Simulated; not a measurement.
# Ga3Se: convergence and cost

This session on Ga3Se sets out to see how the smearing width on a coarse mesh moves the results, then test the ratio of density to wavefunction cutoff, then make a cell with atoms moved and axes strained at random.

Computed with an electronic-structure code (DFT PBEsol, scalar-relativistic, plane waves, PAW, unless a step's input says otherwise).

**1. The starting structure**

The structure is cubic, space group Pm-3m (No. 221). Conventional cell: a = 4.432 Å, b = 4.432 Å, c = 4.432 Å, α = 90.00°, β = 90.00°, γ = 90.00°. Ga (site symmetry 4/mmm) has 8 Ga at 3.13 Å and 4 Se at 3.13 Å as nearest neighbours. Se (site symmetry m-3m) has 12 Ga at 3.13 Å as nearest neighbours.

Structure file:

```
Ga Se
1.0
     4.43246    0.00000    0.00000
     0.00000    4.43246    0.00000
     0.00000    0.00000    4.43246
Ga Se
3 1
Direct
  0.00000 0.50000 0.50000
  0.50000 0.00000 0.50000
  0.50000 0.50000 0.00000
  0.00000 0.00000 0.00000
```

The structure comes from the Materials Project (structure only); it is used as listed.

**2. The base input**

Input file input.yaml:

```yaml
crystal:
  lattice:
    - [4.432465, 0.0, 0.0]
    - [0.0, 4.432465, 0.0]
    - [0.0, 0.0, 4.432465]
  atoms:
    - { symbol: Ga, position: [0.0, 0.5, 0.5] }
    - { symbol: Ga, position: [0.5, 0.0, 0.5] }
    - { symbol: Ga, position: [0.5, 0.5, 0.0] }
    - { symbol: Se, position: [0.0, 0.0, 0.0] }
basis:
  ecutwfc: 420
kpoints:
  mp_grid: { grid: [10, 10, 10] }
hamiltonian:
  xc: pbesol
scf:
  occupations: { method: gaussian, width: 0.1 }
output:
  forces: true
  stress: true
  eigenvalues: true
  populations: true
  write_density: true
  write_potential: true
  elf: true
  volumetric_format: npy
```

It was run beforehand and gave: -4163.4593 eV/atom at zero smearing, pressure -3.65 GPa, largest force 0.000 eV/Å, no gap on the mesh, in 7 SCF cycles and 11 s.

**3. Smearing width on a coarse mesh: Gaussian 0.01 eV**

Edit input.yaml of step 2 so:

```diff
@@ -13,3 +13,3 @@
 kpoints:
-  mp_grid: { grid: [10, 10, 10] }
+  mp_grid: { grid: [5, 5, 5] }
 hamiltonian:
@@ -17,3 +17,3 @@
 scf:
-  occupations: { method: gaussian, width: 0.1 }
+  occupations: { method: gaussian, width: 0.01 }
 output:
@@ -22,6 +22 @@
   eigenvalues: true
-  populations: true
-  write_density: true
-  write_potential: true
-  elf: true
-  volumetric_format: npy
```

Started as:

```sh
$ dft run input.yaml --threads 1 --pin off --max-ram 2560MiB --backend cpu --events-out ev --progress --plain --runs-dir out
```

The program printed, cut to the lines that bear on the results:

```text
Warning: RAYON_NUM_THREADS=1 ignored (pool sized by the plan → 1); use --threads N
[...]
Pseudopotentials: kind: paw
Pseudopotential: Ga, paw, valence charge 13, recommended cutoff 420 eV (normal), Ga.paw
Pseudopotential: Se, paw, valence charge 16, recommended cutoff 420 eV (normal), Se.paw
Functional definition: PBEsol
[...]
Crystal: 4 atoms, lattice volume = 87.084 Å³
Basis set: ecut = 420 eV, 1743 PW (Γ), exchange–correlation on 60×60×60 points (8 copies of the dense FFT grid, shifted against one another)
Bands: 33, of which v1, the nominal top of the filled ones, is band 28 counted from 1 (27 counted from 0)
Symmetry: 48 space group operations
Space group: Pm-3m (ITA 221), of the structure as read, at distance tolerance 4.4e-5 Å
k-points: 10 of 125
[...]
SCF iter   1: F=—  HF=-16653.761540 eV  |F-HF|=—  |Δ(HF+E_count)|=         —  Δρ=3.29e-3  dr2=2.46e-2  ethr=1.77e-3  ⟨swp⟩=6.3  Hψ=1169  notcnv=0
[...]
SCF iter   8: F=-16653.753904 eV  HF=-16653.753904 eV  |F-HF|=5.27e-8  |Δ(HF+E_count)|=   1.52e-8  Δρ=5.46e-6  dr2=5.98e-8  ethr=1.82e-10  ⟨swp⟩=6.9  Hψ=1347  notcnv=0
[...]
SCF converged after 8 iterations
Free energy (F): -16653.753904 eV
[...]
E sigma→0 (E₀):  -16653.753243 eV
Entropy (-TS):   -0.001322 eV (-0.330 meV/atom)
Fermi energy:    8.531338 eV
[...]
--- Forces (eV/Å), atoms counted from 1 ---
  atom   1  Ga     0.00000000     0.00000000     0.00000000
  atom   2  Ga     0.00000000    -0.00000000    -0.00000000
  atom   3  Ga     0.00000000    -0.00000000     0.00000000
  atom   4  Se     0.00000000     0.00000000     0.00000000
[...]
--- Stress (GPa, compression-positive) ---
       -3.479805       0.000000       0.000000
       -0.000000      -3.479805       0.000000
        0.000000       0.000000      -3.479805
  P = ⅓ Tr σ = -3.4798 GPa (-34.798 kbar)
--- Band table (eV; the first three rows and the last of 10) ---
[...]
```

It took 1.8 s on 1 thread of Arm Neoverse V2, shared host; peak memory 0.32 GiB.

This run gives -4163.4383 eV/atom at zero smearing, pressure -3.48 GPa and no gap on the mesh.

**4. Smearing width on a coarse mesh set to Gaussian 0.05 eV**

Edit input.yaml of step 3 so:

```diff
@@ -17,3 +17,3 @@
 scf:
-  occupations: { method: gaussian, width: 0.01 }
+  occupations: { method: gaussian, width: 0.05 }
 output:
```

Started as:

```sh
$ dft run input.yaml --threads 1 --pin off --max-ram 2560MiB --backend cpu --events-out ev --progress --plain --runs-dir out
```

The program printed, cut to the lines that bear on the results:

```text
Warning: RAYON_NUM_THREADS=1 ignored (pool sized by the plan → 1); use --threads N
[...]
[... 4 set-up lines as earlier in the session ...]
[...]
Crystal: 4 atoms, lattice volume = 87.084 Å³
Basis set: ecut = 420 eV, 1743 PW (Γ), exchange–correlation on 60×60×60 points (8 copies of the dense FFT grid, shifted against one another)
Bands: 33, of which v1, the nominal top of the filled ones, is band 28 counted from 1 (27 counted from 0)
[... 2 set-up lines as earlier in the session ...]
k-points: 10 of 125
[...]
SCF iter   1: F=—  HF=-16653.766022 eV  |F-HF|=—  |Δ(HF+E_count)|=         —  Δρ=2.83e-3  dr2=1.72e-2  ethr=1.77e-3  ⟨swp⟩=6.0  Hψ=1184  notcnv=0
[...]
SCF iter   8: F=-16653.759940 eV  HF=-16653.759940 eV  |F-HF|=1.48e-8  |Δ(HF+E_count)|=   2.35e-8  Δρ=3.55e-6  dr2=6.87e-9  ethr=1.82e-10  ⟨swp⟩=7.0  Hψ=1384  notcnv=0
[...]
SCF converged after 8 iterations
Free energy (F): -16653.759940 eV
[...]
E sigma→0 (E₀):  -16653.755502 eV
Entropy (-TS):   -0.008877 eV (-2.219 meV/atom)
Fermi energy:    8.520498 eV
[...]
--- Forces (eV/Å), atoms counted from 1 ---
  atom   1  Ga     0.00000000    -0.00000000    -0.00000000
  atom   2  Ga     0.00000000    -0.00000000    -0.00000000
  atom   3  Ga    -0.00000000    -0.00000000     0.00000000
  atom   4  Se    -0.00000000    -0.00000000     0.00000000
[...]
--- Stress (GPa, compression-positive) ---
       -3.366110      -0.000000       0.000000
       -0.000000      -3.366110       0.000000
        0.000000       0.000000      -3.366110
  P = ⅓ Tr σ = -3.3661 GPa (-33.661 kbar)
--- Band table (eV; the first three rows and the last of 10) ---
[...]
```

Run time: 1.8 s. Hardware: 1 thread of Arm Neoverse V2, shared host; peak memory 0.33 GiB.

Read-out: -4163.4389 eV/atom at zero smearing, pressure -3.37 GPa and no gap on the mesh.

**5. Smearing width on a coarse mesh: Gaussian 0.1 eV**

Edit input.yaml of step 4 so:

```diff
@@ -17,3 +17,3 @@
 scf:
-  occupations: { method: gaussian, width: 0.05 }
+  occupations: { method: gaussian, width: 0.1 }
 output:
```

Started as:

```sh
$ dft run input.yaml --threads 1 --pin off --max-ram 2560MiB --backend cpu --events-out ev --progress --plain --runs-dir out
```

The program printed, cut to the lines that bear on the results:

```text
Warning: RAYON_NUM_THREADS=1 ignored (pool sized by the plan → 1); use --threads N
[...]
[... 4 set-up lines as earlier in the session ...]
[...]
Crystal: 4 atoms, lattice volume = 87.084 Å³
Basis set: ecut = 420 eV, 1743 PW (Γ), exchange–correlation on 60×60×60 points (8 copies of the dense FFT grid, shifted against one another)
Bands: 33, of which v1, the nominal top of the filled ones, is band 28 counted from 1 (27 counted from 0)
[... 2 set-up lines as earlier in the session ...]
k-points: 10 of 125
[...]
SCF iter   1: F=—  HF=-16653.775364 eV  |F-HF|=—  |Δ(HF+E_count)|=         —  Δρ=2.66e-3  dr2=1.44e-2  ethr=1.77e-3  ⟨swp⟩=5.7  Hψ=1178  notcnv=0
[...]
SCF iter   8: F=-16653.769871 eV  HF=-16653.769871 eV  |F-HF|=1.44e-8  |Δ(HF+E_count)|=   2.69e-8  Δρ=3.48e-6  dr2=6.79e-9  ethr=1.82e-10  ⟨swp⟩=7.0  Hψ=1376  notcnv=0
[...]
SCF converged after 8 iterations
Free energy (F): -16653.769871 eV
[...]
E sigma→0 (E₀):  -16653.759130 eV
Entropy (-TS):   -0.021482 eV (-5.370 meV/atom)
Fermi energy:    8.514785 eV
[...]
--- Forces (eV/Å), atoms counted from 1 ---
  atom   1  Ga     0.00000000     0.00000000     0.00000000
  atom   2  Ga     0.00000000    -0.00000000    -0.00000000
  atom   3  Ga     0.00000000    -0.00000000     0.00000000
  atom   4  Se    -0.00000000     0.00000000    -0.00000000
[...]
--- Stress (GPa, compression-positive) ---
       -3.239820      -0.000000       0.000000
        0.000000      -3.239820       0.000000
        0.000000       0.000000      -3.239820
  P = ⅓ Tr σ = -3.2398 GPa (-32.398 kbar)
--- Band table (eV; the first three rows and the last of 10) ---
[...]
```

Wall time 1.9 s (1 thread of Arm Neoverse V2, shared host); peak memory 0.33 GiB.

Result: -4163.4398 eV/atom at zero smearing, pressure -3.24 GPa and no gap on the mesh.

**6. Smearing width on a coarse mesh: Gaussian 0.2 eV**

Edit input.yaml of step 5 so:

```diff
@@ -17,3 +17,3 @@
 scf:
-  occupations: { method: gaussian, width: 0.1 }
+  occupations: { method: gaussian, width: 0.2 }
 output:
```

Started as:

```sh
$ dft run input.yaml --threads 1 --pin off --max-ram 2560MiB --backend cpu --events-out ev --progress --plain --runs-dir out
```

The program printed, cut to the lines that bear on the results:

```text
Warning: RAYON_NUM_THREADS=1 ignored (pool sized by the plan → 1); use --threads N
[...]
[... 4 set-up lines as earlier in the session ...]
[...]
Crystal: 4 atoms, lattice volume = 87.084 Å³
Basis set: ecut = 420 eV, 1743 PW (Γ), exchange–correlation on 60×60×60 points (8 copies of the dense FFT grid, shifted against one another)
Bands: 33, of which v1, the nominal top of the filled ones, is band 28 counted from 1 (27 counted from 0)
[... 2 set-up lines as earlier in the session ...]
k-points: 10 of 125
[...]
SCF iter   1: F=—  HF=-16653.798457 eV  |F-HF|=—  |Δ(HF+E_count)|=         —  Δρ=2.55e-3  dr2=1.24e-2  ethr=1.77e-3  ⟨swp⟩=5.2  Hψ=1098  notcnv=0
[...]
SCF iter   8: F=-16653.793540 eV  HF=-16653.793540 eV  |F-HF|=1.24e-8  |Δ(HF+E_count)|=   3.37e-8  Δρ=3.32e-6  dr2=6.66e-9  ethr=1.82e-10  ⟨swp⟩=7.1  Hψ=1370  notcnv=0
[...]
SCF converged after 8 iterations
Free energy (F): -16653.793540 eV
[...]
E sigma→0 (E₀):  -16653.767802 eV
Entropy (-TS):   -0.051477 eV (-12.869 meV/atom)
Fermi energy:    8.493225 eV
[...]
--- Forces (eV/Å), atoms counted from 1 ---
  atom   1  Ga     0.00000000     0.00000000     0.00000000
  atom   2  Ga     0.00000000    -0.00000000     0.00000000
  atom   3  Ga     0.00000000    -0.00000000    -0.00000000
  atom   4  Se    -0.00000000     0.00000000     0.00000000
[...]
--- Stress (GPa, compression-positive) ---
       -3.147842       0.000000       0.000000
        0.000000      -3.147842       0.000000
       -0.000000       0.000000      -3.147842
  P = ⅓ Tr σ = -3.1478 GPa (-31.478 kbar)
--- Band table (eV; the first three rows and the last of 10) ---
[...]
```

It took 1.9 s on 1 thread of Arm Neoverse V2, shared host; peak memory 0.33 GiB.

This run gives -4163.4420 eV/atom at zero smearing, pressure -3.15 GPa and no gap on the mesh.

**7. Smearing width on a coarse mesh: Gaussian 0.4 eV**

Edit input.yaml of step 6 so:

```diff
@@ -17,3 +17,3 @@
 scf:
-  occupations: { method: gaussian, width: 0.2 }
+  occupations: { method: gaussian, width: 0.4 }
 output:
```

Started as:

```sh
$ dft run input.yaml --threads 1 --pin off --max-ram 2560MiB --backend cpu --events-out ev --progress --plain --runs-dir out
```

The program printed, cut to the lines that bear on the results:

```text
Warning: RAYON_NUM_THREADS=1 ignored (pool sized by the plan → 1); use --threads N
[...]
[... 4 set-up lines as earlier in the session ...]
[...]
Crystal: 4 atoms, lattice volume = 87.084 Å³
Basis set: ecut = 420 eV, 1743 PW (Γ), exchange–correlation on 60×60×60 points (8 copies of the dense FFT grid, shifted against one another)
Bands: 33, of which v1, the nominal top of the filled ones, is band 28 counted from 1 (27 counted from 0)
[... 2 set-up lines as earlier in the session ...]
k-points: 10 of 125
[...]
SCF iter   1: F=—  HF=-16653.860041 eV  |F-HF|=—  |Δ(HF+E_count)|=         —  Δρ=2.53e-3  dr2=1.20e-2  ethr=1.77e-3  ⟨swp⟩=5.1  Hψ=1082  notcnv=0
[...]
SCF iter   8: F=-16653.855332 eV  HF=-16653.855332 eV  |F-HF|=1.11e-8  |Δ(HF+E_count)|=   3.89e-8  Δρ=3.16e-6  dr2=5.97e-9  ethr=1.72e-10  ⟨swp⟩=4.3  Hψ=1201  notcnv=0
[...]
SCF converged after 8 iterations
Free energy (F): -16653.855332 eV
[...]
E sigma→0 (E₀):  -16653.782825 eV
Entropy (-TS):   -0.145014 eV (-36.254 meV/atom)
Fermi energy:    8.447849 eV
[...]
--- Forces (eV/Å), atoms counted from 1 ---
  atom   1  Ga     0.00000000    -0.00000000    -0.00000000
  atom   2  Ga     0.00000000    -0.00000000     0.00000000
  atom   3  Ga     0.00000000     0.00000000     0.00000000
  atom   4  Se    -0.00000000    -0.00000000    -0.00000000
[...]
--- Stress (GPa, compression-positive) ---
       -3.195254       0.000000       0.000000
        0.000000      -3.195254       0.000000
        0.000000       0.000000      -3.195254
  P = ⅓ Tr σ = -3.1953 GPa (-31.953 kbar)
--- Band table (eV; the first three rows and the last of 10) ---
[...]
```

Wall time 2 s (1 thread of Arm Neoverse V2, shared host); peak memory 0.33 GiB.

Read-out: -4163.4457 eV/atom at zero smearing, pressure -3.20 GPa and no gap on the mesh.

(Part 1 of 2 ends here.)
